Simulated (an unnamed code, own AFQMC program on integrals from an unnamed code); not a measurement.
# GaCCl (singlet): quantum Monte Carlo beside coupled cluster at distance Ga2–Cl3 = 7.084 Å, cc-pVDZ

How near does AFQMC come to the top of the ladder for GaCCl (singlet)?

Method: cc-pVDZ, frozen cores; program: unnamed code, Gaussian basis, and an in-house AFQMC program on its integrals; all values are calculated.

Plan: PBE (unrestricted); r2SCAN (unrestricted); PBE0 (unrestricted); B3LYP (unrestricted); B2PLYP (unrestricted); CCSD(T) on RHF; CCSDT(Q) on RHF; Phaseless AFQMC, CISD trial on RHF; Phaseless AFQMC, single-determinant trial on RHF; UHF; CCSD(T) on UHF; CCSDT(Q) on UHF; Phaseless AFQMC, CISD trial on UHF; Phaseless AFQMC, single-determinant trial on UHF.

1 further run of the same task is left out (it didn't finish).

## Step 1: What is computed

The geometry derives from a PBE0/def2-TZVP stationary point (not a proven minimum). One bond is set to the value named and the two fragments are kept rigid. No spin-orbit coupling is included. The filled d shell of Ga may be among the frozen orbitals whatever the setting's name suggests; the logs give the count.

3 atoms, charge 0, spin multiplicity 1.

Atoms are counted from 1 here; the program's logs count them from 0.

Bond lengths: C1–Ga2 1.918 Å.

## Step 2: PBE (unrestricted)

File in.yaml:

```yaml
crystal:
  periodic: [false, false, false]
  atoms:
    - {symbol: C, position_ang: [0.000000, 0.000000, -3.640000]}
    - {symbol: Ga, position_ang: [0.000000, 0.000000, -1.722000]}
    - {symbol: Cl, position_ang: [0.000000, 0.000000, 5.362000]}
basis:
  gaussian: {orbitals: cc-pVDZ}
magnetization: {spin_polarized: true, initial_magnetization: 0}
hamiltonian: {xc: {name: PBE}}
output: {orbitals: {seedname: orbitals}}
```

Launch:

```
$ dft run in.yaml --threads 1 --pin off --events-out ev --progress --plain --max-ram 1843MiB
```

What it wrote, shortened:

```text
Functional definition: PBE
  name "PBE"
  cite "Perdew, Burke & Ernzerhof, Phys. Rev. Lett. 77, 3865 (1996) doi:10.1103/PhysRevLett.77.3865"
  parent pbe
[...]
651 factors; integrals over basis functions are off by at most 5.2e-4 eV
[...]
mean field -65915.11127657 eV, -2422.3356605468 hartree, gradient 3.6e-6 eV, S^2 1.799342; 26 other end points of the search recorded, 0 dependent functions left out
reference -65915.11131724 eV, -2422.3356620413 hartree; 27, 27 occupied and 32, 32 virtual orbitals, 651 factors
Total energy: -65915.11131724 eV, -2422.3356620413 hartree
```

It took 69 s on 1 thread of Arm Neoverse V2, shared host.

From the report: ⟨S²⟩ of the determinant 1.799 (pure singlet: 0.00). The determinant is far from a pure spin state, so its energy mixes those of several spin states (harmless only where they are near-degenerate, as at dissociation).

## Step 3: r2SCAN (unrestricted)

in.yaml: that of step 2 with these lines changed.

```diff
@@ -9,3 +9,2 @@
 magnetization: {spin_polarized: true, initial_magnetization: 0}
-hamiltonian: {xc: {name: PBE}}
-output: {orbitals: {seedname: orbitals}}
+hamiltonian: {xc: {name: r2SCAN}}
```

Launched as before.

What it wrote, shortened:

```text
Functional definition: r2SCAN
  name "r2SCAN"
  cite "Furness, Kaplan, Ning, Perdew & Sun, J. Phys. Chem. Lett. 11, 8208 (2020) doi:10.1021/acs.jpclett.0c02405"
  cite "Furness, Kaplan, Ning, Perdew & Sun, J. Phys. Chem. Lett. 11, 9248 (2020) doi:10.1021/acs.jpclett.0c03077"
  parent r2scan
[...]
651 factors; integrals over basis functions are off by at most 5.2e-4 eV
[...]
mean field -65927.68769785 eV, -2422.7978355043 hartree, gradient 2.2e-6 eV, S^2 1.855603; 24 other end points of the search recorded, 0 dependent functions left out
reference -65927.68771186 eV, -2422.7978360191 hartree; 27, 27 occupied and 32, 32 virtual orbitals, 651 factors
Total energy: -65927.68771186 eV, -2422.7978360191 hartree
```

It took 4.2 min on 1 thread of Arm Neoverse V2, shared host.

From the report: ⟨S²⟩ of the determinant 1.856 (pure singlet: 0.00). The determinant is far from a pure spin state, so its energy mixes those of several spin states (harmless only where they are near-degenerate, as at dissociation).

## Step 4: PBE0 (unrestricted)

in.yaml: that of step 3 with these lines changed.

```diff
@@ -9,2 +9,3 @@
 magnetization: {spin_polarized: true, initial_magnetization: 0}
-hamiltonian: {xc: {name: r2SCAN}}
+hamiltonian: {xc: {name: PBE0}}
+output: {orbitals: {seedname: orbitals}}
```

Same command.

What it wrote, shortened:

```text
Functional definition: PBE0
  name "PBE0"
  cite "Adamo & Barone, J. Chem. Phys. 110, 6158 (1999) doi:10.1063/1.478522"
  cite "Perdew, Burke & Ernzerhof, Phys. Rev. Lett. 77, 3865 (1996) doi:10.1103/PhysRevLett.77.3865"
  parent pbe
[...]
651 factors; integrals over basis functions are off by at most 5.2e-4 eV
[...]
mean field -65917.09350622 eV, -2422.4085061428 hartree, gradient 4.5e-6 eV, S^2 2.021502; 30 other end points of the search recorded, 0 dependent functions left out
reference -65917.09353784 eV, -2422.4085073049 hartree; 27, 27 occupied and 32, 32 virtual orbitals, 651 factors
Total energy: -65917.09353784 eV, -2422.4085073049 hartree
```

Wall time 2 min (1 thread of Arm Neoverse V2, shared host).

From the report: ⟨S²⟩ of the determinant 2.022 (pure singlet: 0.00). The determinant is far from a pure spin state, so its energy mixes those of several spin states (harmless only where they are near-degenerate, as at dissociation).

## Step 5: B3LYP (unrestricted)

in.yaml: that of step 4 with these lines changed.

```diff
@@ -9,3 +9,2 @@
 magnetization: {spin_polarized: true, initial_magnetization: 0}
-hamiltonian: {xc: {name: PBE0}}
-output: {orbitals: {seedname: orbitals}}
+hamiltonian: {xc: {name: B3LYP}}
```

Same command.

What it wrote, shortened:

```text
Functional definition: B3LYP
  name "B3LYP"
  cite "Stephens, Devlin, Chabalowski & Frisch, J. Phys. Chem. 98, 11623 (1994) doi:10.1021/j100096a001"
  cite "Becke, Phys. Rev. A 38, 3098 (1988) doi:10.1103/PhysRevA.38.3098"
  cite "Lee, Yang & Parr, Phys. Rev. B 37, 785 (1988) doi:10.1103/PhysRevB.37.785"
  cite "Vosko, Wilk & Nusair, Can. J. Phys. 58, 1200 (1980) doi:10.1139/p80-159"
[...]
651 factors; integrals over basis functions are off by at most 5.2e-4 eV
[...]
mean field -65931.34211426 eV, -2422.9321328304 hartree, gradient 1.1e-6 eV, S^2 1.964790; 33 other end points of the search recorded, 0 dependent functions left out
reference -65931.34238915 eV, -2422.9321429323 hartree; 27, 27 occupied and 32, 32 virtual orbitals, 651 factors
Total energy: -65931.34238915 eV, -2422.9321429323 hartree
```

Run time: 2.3 min. Hardware: 1 thread of Arm Neoverse V2, shared host.

From the report: ⟨S²⟩ of the determinant 1.965 (pure singlet: 0.00). The determinant is far from a pure spin state, so its energy mixes those of several spin states (harmless only where they are near-degenerate, as at dissociation).

## Step 6: B2PLYP (unrestricted)

in.yaml: that of step 5 with these lines changed.

```diff
@@ -9,2 +9,3 @@
 magnetization: {spin_polarized: true, initial_magnetization: 0}
-hamiltonian: {xc: {name: B3LYP}}
+hamiltonian: {xc: {name: B2PLYP}}
+correlation: {electrons: outside_noble_gas}
```

Same command.

What it wrote, shortened:

```text
Functional definition: B2PLYP
  name "B2PLYP"
  cite "Grimme, J. Chem. Phys. 124, 034108 (2006) doi:10.1063/1.2148954"
  cite "Becke, Phys. Rev. A 38, 3098 (1988) doi:10.1103/PhysRevA.38.3098"
  cite "Lee, Yang & Parr, Phys. Rev. B 37, 785 (1988) doi:10.1103/PhysRevB.37.785"
[...]
651 factors; integrals over basis functions are off by at most 5.2e-4 eV
[...]
mean field -65911.06625045 eV, -2422.1870085787 hartree, gradient 2.1e-10 eV, S^2 2.041430; 14 other end points of the search recorded, 0 dependent functions left out
20 core orbitals not correlated: weight in the atoms' cores, before any rotation towards them, 0.992 or more for the frozen orbitals, at most 0.008 for the correlated occupied ones
reference -65911.06642516 eV, -2422.1870149992 hartree; 7, 7 occupied and 32, 32 virtual orbitals, 651 factors
second order -7.39055241 eV of doubles, -0.00000000 eV of singles
Total energy: -65913.06187431 eV, -2422.2603464029 hartree
```

Run time: 2.7 min. Hardware: 1 thread of Arm Neoverse V2, shared host.

From the report: ⟨S²⟩ of the determinant 2.041 (pure singlet: 0.00). The determinant is far from a pure spin state, so its energy mixes those of several spin states (harmless only where they are near-degenerate, as at dissociation).

## Step 7: CCSD(T) on RHF

in.yaml: that of step 6 with these lines changed.

```diff
@@ -8,4 +8,3 @@
   gaussian: {orbitals: cc-pVDZ}
-magnetization: {spin_polarized: true, initial_magnetization: 0}
-hamiltonian: {xc: {name: B2PLYP}}
-correlation: {electrons: outside_noble_gas}
+magnetization: {spin_polarized: false}
+correlation: {method: ccsd_t, electrons: outside_noble_gas, hamiltonian_folder: ham}
```

The command is unchanged.

What it wrote, shortened:

```text
Functional definition: HF
  name "HF"
  cite "Fock, Z. Phys. 61, 126 (1930) doi:10.1007/BF01340294"
  parent pbe
[...]
651 factors; integrals over basis functions are off by at most 5.2e-4 eV
[...]
mean field -65856.61929744 eV, -2420.1861199613 hartree, gradient 1.9e-6 eV, S^2 0.000000; 18 other end points of the search recorded, 0 dependent functions left out; unrestricted orbitals would lower it
[...]
determinant -65856.61929744 eV, -2420.1861199613 hartree, with singles and doubles -65866.35154674 eV, -2420.5437735259 hartree
determinant -65856.41788919 eV, -2420.1787183443 hartree, with singles and doubles -65865.41023106 eV, -2420.5091808131 hartree
determinant -65856.02305809 eV, -2420.1642085693 hartree, with singles and doubles -65865.93360918 eV, -2420.5284146040 hartree
determinant -65855.27088030 eV, -2420.1365665451 hartree, with no singles and doubles
determinant -65856.61929744 eV, -2420.1861199613 hartree, with singles and doubles -65867.40991552 eV, -2420.5826678613 hartree
determinant -65856.02305809 eV, -2420.1642085693 hartree, with singles and doubles -65867.27203062 eV, -2420.5776006847 hartree
[...]
determinant -65848.28512704 eV, -2419.8798448481 hartree, with no singles and doubles
unrestricted determinant -65862.32824982 eV, -2420.3959200914 hartree, S^2 2.1731
20 core orbitals not correlated: weight in the atoms' cores, before any rotation towards them, 0.996 or more for the frozen orbitals, at most 0.004 for the correlated occupied ones
reference -65856.61929744 eV, -2420.1861199613 hartree; 7, 7 occupied and 32, 32 virtual orbitals, 651 factors
second order -9.69488570 eV of doubles, -0.00000000 eV of singles
cycle   1  -8.24307658 eV  change    -1.5e0 eV  update   2.1e-1
[...]
cycle  33  -10.79061840 eV  change   -1.2e-6 eV  update   2.6e-6
perturbative correction -6.47379165 eV, -0.2379074552 hartree
WARN: the results are in doubt because among natural orbitals full CI differs from the method by +1.849 eV
Total energy: -65873.88370750 eV, -2420.8205753285 hartree
In doubt: among natural orbitals full CI differs from the method by +1.849 eV
```

It took 59 s on 1 thread of Arm Neoverse V2, shared host.

From the report: correlation -17.2644 eV; T1 0.201; largest double amplitude 1.19. The program marks this result as in doubt; its last lines say why.

This run also writes the integrals to the folder ham.

## Step 8: CCSDT(Q) on RHF

in.yaml: that of step 7 with these lines changed.

```diff
@@ -9,2 +9,2 @@
 magnetization: {spin_polarized: false}
-correlation: {method: ccsd_t, electrons: outside_noble_gas, hamiltonian_folder: ham}
+correlation: {method: ccsdt_q, electrons: outside_noble_gas}
```

The command is unchanged.

What it wrote, shortened:

```text
Functional definition: HF
  name "HF"
  cite "Fock, Z. Phys. 61, 126 (1930) doi:10.1007/BF01340294"
  parent pbe
[...]
1087 factors; integrals over basis functions are off by at most 2.4e-7 eV
[...]
mean field -65856.61940827 eV, -2420.1861240340 hartree, gradient 2.0e-6 eV, S^2 0.000000; 18 other end points of the search recorded, 0 dependent functions left out; unrestricted orbitals would lower it
[...]
determinant -65856.61940827 eV, -2420.1861240340 hartree, with singles and doubles -65866.35170977 eV, -2420.5437795174 hartree
determinant -65856.41800126 eV, -2420.1787224628 hartree, with singles and doubles -65865.41034314 eV, -2420.5091849317 hartree
determinant -65856.02319720 eV, -2420.1642136812 hartree, with singles and doubles -65865.93378521 eV, -2420.5284210732 hartree
determinant -65855.27103298 eV, -2420.1365721560 hartree, with no singles and doubles
determinant -65856.61940827 eV, -2420.1861240340 hartree, with singles and doubles -65867.41008007 eV, -2420.5826739086 hartree
determinant -65856.02319720 eV, -2420.1642136812 hartree, with singles and doubles -65867.27219867 eV, -2420.5776068604 hartree
determinant -65848.28525237 eV, -2419.8798494539 hartree, with no singles and doubles
unrestricted determinant -65862.32838318 eV, -2420.3959249924 hartree, S^2 2.1732
20 core orbitals not correlated: weight in the atoms' cores, before any rotation towards them, 0.996 or more for the frozen orbitals, at most 0.004 for the correlated occupied ones
reference -65856.61940827 eV, -2420.1861240340 hartree; 7, 7 occupied and 32, 32 virtual orbitals, 1087 factors
second order -9.69492976 eV of doubles, -0.00000000 eV of singles
cycle   1  -8.24312934 eV  change    -1.5e0 eV  update   2.2e-1
[...]
cycle  92  -12.25908334 eV  change   -4.0e-8 eV  update   2.0e-7
perturbative correction -0.95031277 eV, -0.0349233503 hartree
WARN: in the space of 8 natural orbitals, full CI finds another state of this spin 0.104 eV below this run's state, or below the method's energy where it doesn't find this run's state
WARN: the results are in doubt because among natural orbitals full CI differs from the method by +0.203 eV
Total energy: -65869.82880438 eV, -2420.6715603875 hartree
In doubt: among natural orbitals full CI differs from the method by +0.203 eV
```

Run time: 2 min. Hardware: 1 thread of Arm Neoverse V2, shared host; peak memory 0.4 GiB.

From the report: correlation -13.2094 eV; T1 0.232; largest double amplitude 1.68. The program marks this result as in doubt; its last lines say why.

## Step 9: Phaseless AFQMC, CISD trial on RHF

It reads the integrals that the CCSD(T) run on this determinant wrote.

Launch:

```
$ afqmc ham --method phaseless --trial cisd --walkers 60 --populations 1 --least-time 40 --time-step 0.005 --steps-per-block 50 --equilibration-blocks 40 --max-blocks 300 --target-error 0.0009 --factor-cut 1e-05 --seed 6223 --release-times 0.24,0.51,0.99,1.62,2.4 --release-step 0.03 --release-every 4 --taylor-order 6
```

What it wrote:

```text
orbitals 39  electrons 7 7  factors 262 of 651
reference energy -2420.18611996 Eh
CCSD correlation -0.39654766 Eh in 28 cycles, weight of the determinant in the CISD state 0.3361
energy of the start -2420.582668 Eh
 block  time / (1/Eh)  mean weight  energy / Eh
     1     0.250  0.9976  -2420.571533
     2     0.500  0.9989  -2420.573328
     3     0.750  0.9989  -2420.577108
     4     1.000  1.0002  -2420.582054
     5     1.250  1.0000  -2420.584135
     6     1.500  1.0017  -2420.591334
     7     1.750  0.9997  -2420.595233
     8     2.000  0.9987  -2420.596048
     9     2.250  0.9991  -2420.609431
    10     2.500  1.0025  -2420.616217
    17     4.250  0.9998  -2420.602220
    25     6.250  1.0014  -2420.592566
    33     8.250  0.9995  -2420.601354
    41    10.250  1.0001  -2420.580246
    49    12.250  0.9988  -2420.576840
    57    14.250  0.9975  -2420.583746
    65    16.250  1.0006  -2420.586206
    73    18.250  0.9987  -2420.587405
    81    20.250  0.9945  -2420.596031
    89    22.250  0.9960  -2420.594374
    97    24.250  1.0012  -2420.575858
   105    26.250  0.9996  -2420.574646
   113    28.250  0.9942  -2420.599506
   121    30.250  1.0014  -2420.589912
   129    32.250  0.9991  -2420.643790
   137    34.250  1.0032  -2420.589926
   145    36.250  1.0011  -2420.608057
   153    38.250  1.0039  -2420.602065
   161    40.250  1.0009  -2420.621521
   169    42.250  0.9998  -2420.591534
   177    44.250  1.0029  -2420.595726
   185    46.250  1.0004  -2420.597960
   193    48.250  1.0019  -2420.627109
   201    50.250  0.9995  -2420.625798
   209    52.250  1.0000  -2420.594697
   217    54.250  1.0046  -2420.619863
   225    56.250  1.0005  -2420.607482
   233    58.250  1.0035  -2420.635446
   241    60.250  1.0010  -2420.593582
   249    62.250  1.0029  -2420.621095
   257    64.250  0.9967  -2420.564689
   265    66.250  0.9939  -2420.629865
   273    68.250  1.0003  -2420.604812
   281    70.250  0.9976  -2420.611896
   289    72.250  0.9957  -2420.618618
   297    74.250  0.9999  -2420.596343
   305    76.250  0.9988  -2420.633842
   313    78.250  1.0015  -2420.579041
   321    80.250  1.0007  -2420.610514
   329    82.250  1.0036  -2420.589123
   337    84.250  1.0017  -2420.574901
blocks merged  error / Eh  count
     1  0.001119  300
     2  0.001352  150
     4  0.001471  75
     8  0.001635  37
    16  0.001817  18
    32  0.001410  9
released: time / (1/Eh)  energy / Eh  error  mean overlap
  0.24  -2420.601973  0.003077  1.0123
  0.51  -2420.609391  0.002812  1.0083
  0.99  -2420.608056  0.003963  1.0100
  1.62  -2420.619437  0.005646  0.9769
  2.40  -2420.614366  0.010168  0.9328
energy -2420.599498 +/- 0.001817 Eh
```

Energy -65867.8679 ± 0.0494 eV. Caveats: constraint bias not in the error; error above the target; large difference.

## Step 10: Phaseless AFQMC, single-determinant trial on RHF

It reads the integrals that the CCSD(T) run on this determinant wrote.

Launch:

```
$ afqmc ham --method phaseless --trial hf --walkers 120 --populations 1 --least-time 40 --time-step 0.005 --steps-per-block 20 --equilibration-blocks 160 --max-blocks 600 --target-error 0.0027 --factor-cut 1e-05 --seed 3345 --taylor-order 6
```

What it wrote:

```text
orbitals 39  electrons 7 7  factors 262 of 651
reference energy -2420.18611996 Eh
CCSD correlation -0.39654766 Eh in 28 cycles, weight of the determinant in the CISD state 0.3361
energy of the start -2420.186120 Eh
 block  time / (1/Eh)  mean weight  energy / Eh
     1     0.100  0.9991  -2420.245523
     2     0.200  1.0020  -2420.292172
     3     0.300  1.0014  -2420.335612
     4     0.400  1.0036  -2420.360677
     5     0.500  1.0018  -2420.383271
     6     0.600  1.0035  -2420.398864
     7     0.700  1.0024  -2420.429359
     8     0.800  0.9995  -2420.456592
     9     0.900  0.9999  -2420.475164
    10     1.000  1.0008  -2420.481070
    20     2.000  0.9994  -2420.547078
    39     3.900  0.9993  -2420.551061
    58     5.800  1.0001  -2420.522062
    77     7.700  0.9965  -2420.538723
    96     9.600  1.0004  -2420.542441
   115    11.500  1.0000  -2420.525606
   134    13.400  0.9999  -2420.614766
   153    15.300  0.9997  -2420.550985
   172    17.200  1.0010  -2420.617309
   191    19.100  1.0003  -2420.537073
   210    21.000  1.0000  -2420.538420
   229    22.900  0.9989  -2420.615337
   248    24.800  0.9994  -2420.594843
   267    26.700  1.0030  -2420.533263
   286    28.600  0.9971  -2420.558845
   305    30.500  1.0032  -2420.537544
   324    32.400  0.9990  -2420.572400
   343    34.300  1.0008  -2420.569462
   362    36.200  0.9979  -2420.529351
   381    38.100  1.0013  -2420.585142
   400    40.000  1.0003  -2420.532262
   419    41.900  1.0013  -2420.535232
   438    43.800  0.9999  -2420.536902
   457    45.700  1.0003  -2420.550442
   476    47.600  1.0005  -2420.540907
   495    49.500  1.0010  -2420.563768
   514    51.400  1.0016  -2420.550298
   533    53.300  0.9993  -2420.543640
   552    55.200  1.0005  -2420.576122
   571    57.100  1.0009  -2420.576698
   590    59.000  1.0041  -2420.546448
   609    60.900  1.0020  -2420.577028
   628    62.800  1.0021  -2420.767252
   647    64.700  1.0025  -2420.566983
   666    66.600  1.0012  -2420.534826
   685    68.500  0.9976  -2420.559849
   704    70.400  1.0003  -2420.570888
   723    72.300  1.0001  -2420.523818
   742    74.200  0.9987  -2420.564554
blocks merged  error / Eh  count
     1  0.001874  600
     2  0.002446  300
     4  0.003167  150
     8  0.003693  75
    16  0.004362  37
    32  0.004767  18
    64  0.003800  9
energy -2420.572562 +/- 0.004767 Eh
```

Energy -65867.1349 ± 0.1297 eV. Caveats: constraint bias not in the error; error above the target; large difference.

## Step 11: UHF

in.yaml: that of step 8 with these lines changed.

```diff
@@ -8,3 +8,4 @@
   gaussian: {orbitals: cc-pVDZ}
-magnetization: {spin_polarized: false}
-correlation: {method: ccsdt_q, electrons: outside_noble_gas}
+magnetization: {spin_polarized: true, initial_magnetization: 0}
+hamiltonian: {xc: hf}
+output: {orbitals: {seedname: orbitals}}
```

Launch:

```
$ dft run in.yaml --threads 1 --pin off --events-out ev --progress --plain --max-ram 1843MiB
```

What it wrote, shortened:

```text
Functional definition: HF
  name "HF"
  cite "Fock, Z. Phys. 61, 126 (1930) doi:10.1007/BF01340294"
  parent pbe
[...]
651 factors; integrals over basis functions are off by at most 5.2e-4 eV
[...]
mean field -65862.32825555 eV, -2420.3959203018 hartree, gradient 7.9e-6 eV, S^2 2.173233; 13 other end points of the search recorded, 0 dependent functions left out
reference -65862.32825555 eV, -2420.3959203018 hartree; 27, 27 occupied and 32, 32 virtual orbitals, 651 factors
Total energy: -65862.32825555 eV, -2420.3959203018 hartree
```

Run time: 20 s. Hardware: 1 thread of Arm Neoverse V2, shared host.

From the report: ⟨S²⟩ of the determinant 2.173 (pure singlet: 0.00). The determinant is far from a pure spin state, so its energy mixes those of several spin states (harmless only where they are near-degenerate, as at dissociation).

[end of part 1 of 2]
